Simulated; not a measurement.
# HfC: response to strain

Aim: deform HfC (zz strain of +3 %) and compute stress, forces and field gradients with LAPW, PAW and all-electron datasets made for the crystal.

Program: an electronic-structure code. Level of theory: DFT PBE, scalar-relativistic. These are calculated values, not measurements.

### Step 1. The starting structure

It takes space group Fm-3m (No. 225, cubic). Conventional cell: a = 4.650 Å, b = 4.650 Å, c = 4.650 Å, α = 90.00°, β = 90.00°, γ = 90.00°. Hf (site symmetry m-3m) is surrounded by 6 C at 2.33 Å. C (site symmetry m-3m) has 6 Hf at 2.33 Å as nearest neighbours.

As a file:

```
Hf C
1.0
     0.00000    2.32500    2.32500
     2.32500    0.00000    2.32500
     2.32500    2.32500    0.00000
Hf C
1 1
Direct
  0.50000 0.50000 0.50000
  0.00000 0.00000 0.00000
```

Atoms are numbered in the order of the input: Hf1, C2.

### Step 2. After the deformation

Space group Fm-3m before, I4/mmm after.

### Step 3. All-electron LAPW

The input, input.yaml:

```yaml
crystal:
  lattice:
    - [0.0, 2.325, 2.39475]
    - [2.325, 0.0, 2.39475]
    - [2.325, 2.325, 0.0]
  atoms:
    - { symbol: Hf, position: [0.5, 0.5, 0.5] }
    - { symbol: C, position: [0.0, 0.0, 0.0] }
kpoints:
  mp_grid: { grid: [15, 15, 15] }
  band_path:
    path:
      - [0.0, 0.0, 0.0]
      - [0.0, 0.5, 0.5]
      - [0.25, 0.75, 0.5]
      - [0.0, 0.5, 0.0]
      - [0.0, 0.0, 0.0]
      - [0.5, 0.5, 0.0]
      - [0.3678244886, 0.6321755114, 0.0]
      - [-0.3678244886, 0.3678244886, 0.0]
      - [0.0, 0.0, 0.0]
    npoints: 5
scf:
  occupations: { method: fermi_dirac, width: 0.05 }
hamiltonian:
  xc: pbe
  pseudopotentials: { kind: all_electron, lapw: { basis_error: 0.001 } }
output:
  forces: true
  stress: true
  eigenvalues: true
```

Run with:

```
$ dft run input.yaml --threads 1 --pin off --max-ram 3072MiB --backend cpu --events-out ev --progress --plain --runs-dir out
```

Standard output, cut to the lines that bear on the results:

```text
LAPW: plane waves up to 8.912 Å⁻¹, error target 1.0e-3 eV per atom; small_component_spin mean_spin; C in spheres of 0.956 Å, 6 of its electrons in bands, Dirac shells []; Hf in spheres of 1.369 Å, 42 of its electrons in bands, Dirac shells []
[...]
Pseudopotentials: kind: all_electron
Pseudopotential: Hf, LAPW, valence charge 42, Koelling and Harmon's equation, gaussian nucleus
Pseudopotential: C, LAPW, valence charge 6, Koelling and Harmon's equation, gaussian nucleus
Functional definition: PBE
[...]
Crystal: 2 atoms, lattice volume = 25.890 Å³
Basis set: ecut = 302.6058125061336 eV, 315 PW (Γ), exchange–correlation at level 2
Bands: 29, of which v1, the nominal top of the filled ones, is band 24 counted from 1 (23 counted from 0)
Symmetry: 16 space group operations
Space group: I4/mmm (ITA 139), of the structure as read, at distance tolerance 3.0e-5 Å
k-points: 288 of 3375
[...]
SCF iter   1: F=—  HF=-411290.922540 eV  |F-HF|=—  |Δ(HF+E_count)|=         —  Δρ=1.28e-1  dr2=6.12e0  ethr=1.27e-2  ⟨swp⟩=2.0  Hψ=49821  notcnv=0
[...]
the basis was enlarged: its passes take 408.4 KiB over the memory plan, 1 of 1 planned eigensolver slots
[...]
SCF iter  10: F=-411288.914732 eV  HF=-411288.914732 eV  |F-HF|=1.61e-8  |Δ(HF+E_count)|=   4.66e-9  Δρ=1.30e-5  dr2=4.38e-8  ethr=1.68e-9  ⟨swp⟩=2.6  Hψ=25381  notcnv=0
[...]
NSCF: frozen V_eff on 41 k-points
SCF converged after 10 iterations
Free energy (F): -411288.914732 eV
[...]
E sigma→0 (E₀):  -411288.913437 eV
Entropy (-TS):   -0.002590 eV (-1.295 meV/atom)
Fermi energy:    19.815418 eV
[...]
--- Forces (eV/Å), atoms counted from 1 ---
  atom   1  Hf     0.00000000     0.00000000     0.00000000
  atom   2  C     -0.00000000     0.00000000     0.00000000
[...]
--- Stress (GPa, compression-positive) ---
       -2.694355       0.000000       0.000000
        0.000000      -2.694355       0.000000
        0.000000       0.000000     -12.350477
  P = ⅓ Tr σ = -5.9131 GPa (-59.131 kbar)
--- Band table (eV; the first three rows and the last of 288) ---
[...]
```

Wall time 35 s (1 thread of Intel Xeon 6975P-C (Granite Rapids), shared host); peak memory 0.84 GiB.

This run gives: pressure -5.91 GPa; no gap.

### Step 4. Frozen-core PAW

The input, input.yaml:

```yaml
crystal:
  lattice:
    - [0.0, 2.325, 2.39475]
    - [2.325, 0.0, 2.39475]
    - [2.325, 2.325, 0.0]
  atoms:
    - { symbol: Hf, position: [0.5, 0.5, 0.5] }
    - { symbol: C, position: [0.0, 0.0, 0.0] }
kpoints:
  mp_grid: { grid: [15, 15, 15] }
scf:
  occupations: { method: fermi_dirac, width: 0.05 }
hamiltonian:
  xc: pbe
  pseudopotentials: { kind: paw }
output:
  forces: true
  stress: true
  eigenvalues: true
  efg: { contact_densities: true }
```

Run with:

```
$ dft run input.yaml --threads 1 --pin off --max-ram 3072MiB --backend cpu --events-out ev --progress --plain --runs-dir out
```

Standard output, cut to the lines that bear on the results:

```text
Hf: output.efg is read without spin–orbit coupling, which moves field gradients at and beside such atoms by some per cent and up to a factor of two; PAW files take it under magnetization.noncollinear and magnetization.spin_orbit
[...]
Pseudopotentials: kind: paw
Pseudopotential: Hf, paw, valence charge 26, recommended cutoff 420 eV (normal)
Pseudopotential: C, paw, valence charge 4, recommended cutoff 420 eV (normal)
[... 1 set-up line as earlier in the session ...]
[...]
Crystal: 2 atoms, lattice volume = 25.890 Å³
Basis set: ecut = 420 eV, 533 PW (Γ), exchange–correlation on 48×48×48 points (8 copies of the dense FFT grid, shifted against one another)
Bands: 19, of which v1, the nominal top of the filled ones, is band 15 counted from 1 (14 counted from 0)
[... 2 set-up lines as earlier in the session ...]
k-points: 288 of 3375
[...]
  atom   1  Hf     0.00000000     0.00000000    -0.00000000
  atom   2  C     -0.00000000     0.00000000     0.00000000
[...]
--- Stress (GPa, compression-positive) ---
       -2.740786       0.000000       0.000000
        0.000000      -2.740786       0.000000
        0.000000       0.000000     -12.420263
  P = ⅓ Tr σ = -5.9673 GPa (-59.673 kbar)
--- PAW observables at the nuclei: V_zz in 10²¹ V/m², potentials from the cell's mean, atoms counted from 1 ---
  atom   1  Hf V_zz =   +11.020538   η = 0.0000   by run symmetry: allowed
            electrostatic potential = -14183.839340 V   contact ρ = 7528566.546118 e/Å³
  atom   2  C  V_zz =    +0.409696   η = 0.0000   by run symmetry: allowed
            electrostatic potential = -426.826118 V   contact ρ = 869.099537 e/Å³
--- Band table (eV; the first three rows and the last of 288) ---
  k-point 0: bands = ["-41.7552", "-10.2441", "-10.2021", "-10.2021", "7.3095", "8.2764", "8.2769", "8.2918", "8.2918", "8.3568", "8.3608", "8.3608", "20.4250", "20.5580", "20.5580", "20.6487", "20.9541", "20.9541", "22.5024"]
[...]
```

Run time: 5.2 s. Hardware: 1 thread of Intel Xeon 6975P-C (Granite Rapids), shared host; peak memory 0.52 GiB.

This run gives: pressure -5.97 GPa; no gap; Vzz Hf1 11.02 (η = 0.00), C2 0.41 (η = 0.00) (10²¹ V/m²).

### Step 5. Datasets made for this crystal

input.yaml: that of step 4 with these lines changed.

```diff
@@ -14,3 +14,3 @@
   xc: pbe
-  pseudopotentials: { kind: paw }
+  pseudopotentials: { kind: all_electron, datasets: crystal }
 output:
```

Run with:

```
$ dft run input.yaml --threads 1 --pin off --max-ram 3072MiB --backend cpu --events-out ev --progress --plain --runs-dir out
```

Standard output, cut to the lines that bear on the results:

```text
[...]
Hf: output.efg is read without spin–orbit coupling, which moves field gradients at and beside such atoms by some per cent and up to a factor of two; PAW files take it under magnetization.noncollinear and magnetization.spin_orbit
[...]
[... 1 set-up line as earlier in the session ...]
Pseudopotential: Hf, paw, valence charge 26, recommended cutoff 400 eV (normal), Koelling and Harmon's equation, gaussian nucleus
Pseudopotential: C, paw, valence charge 4, recommended cutoff 400 eV (normal), Koelling and Harmon's equation, gaussian nucleus
[... 1 set-up line as earlier in the session ...]
[...]
Crystal: 2 atoms, lattice volume = 25.890 Å³
Basis set: ecut = 400 eV, 475 PW (Γ), exchange–correlation on 48×48×48 points (8 copies of the dense FFT grid, shifted against one another)
Bands: 19, of which v1, the nominal top of the filled ones, is band 15 counted from 1 (14 counted from 0)
[... 1 set-up line as earlier in the session ...]
[...]
  atom   1  Hf     0.00000000     0.00000000     0.00000000
  atom   2  C     -0.00000000     0.00000000    -0.00000000
[...]
--- Stress (GPa, compression-positive) ---
       -2.697615       0.000000       0.000000
        0.000000      -2.697615       0.000000
        0.000000       0.000000     -12.352051
  P = ⅓ Tr σ = -5.9158 GPa (-59.158 kbar)
--- PAW observables at the nuclei: V_zz in 10²¹ V/m², potentials from the cell's mean, atoms counted from 1 ---
  atom   1  Hf V_zz =   +10.958601   η = 0.0000   by run symmetry: allowed
            electrostatic potential = -14183.811782 V   contact ρ = 7525161.812224 e/Å³
  atom   2  C  V_zz =    +0.413005   η = 0.0000   by run symmetry: allowed
            electrostatic potential = -426.867880 V   contact ρ = 869.249530 e/Å³
--- Band table (eV; the first three rows and the last of 288) ---
  k-point 0: bands = ["-41.4161", "-9.9015", "-9.8611", "-9.8611", "7.6509", "8.6114", "8.6126", "8.6264", "8.6264", "8.6917", "8.6953", "8.6953", "20.7706", "20.9035", "20.9035", "20.9878", "21.2937"]
[...]
```

It took 23 s on 1 thread of Intel Xeon 6975P-C (Granite Rapids), shared host; peak memory 0.9 GiB.

Result: pressure -5.92 GPa; no gap; Vzz Hf1 10.96 (η = 0.00), C2 0.41 (η = 0.00) (10²¹ V/m²).

### Step 6. Side by side

Stress (GPa, compression positive):

```csv
method,xx,yy,zz,yz,xz,xy
LAPW,-2.69,-2.69,-12.35,0.00,0.00,0.00
PAW,-2.74,-2.74,-12.42,0.00,0.00,0.00
crystal datasets,-2.70,-2.70,-12.35,0.00,0.00,0.00
```

| method | pressure (GPa) | Vzz Hf1 (10²¹ V/m²) | Vzz C2 (10²¹ V/m²) | SCF cycles, all passes |
| --- | --- | --- | --- | --- |
| LAPW | -5.91 | – | – | 10 |
| PAW | -5.97 | 11.02 | 0.41 | 6 |
| crystal datasets | -5.92 | 10.96 | 0.41 | 10 |

### Step 7. Results

| quantity | value |
| --- | --- |
| pressure | LAPW -5.91, PAW -5.97, crystal datasets -5.92 GPa |
| largest shear or deviatoric stress (LAPW) | 6.44 GPa |

What this shows: The largest part of the stress beyond the pressure is 6.44 GPa in size, in the zz component; the atoms are carried along and not relaxed. No run of the undeformed cell stands beside it, so the pressure holds what the given cell had before the change. PAW: stress within 0.07 GPa of LAPW. Crystal datasets: stress within 0.01 GPa of LAPW. Spin-orbit coupling is left out, though the cell holds Hf; in elements this heavy it can shift bands and gaps by tenths of an eV.
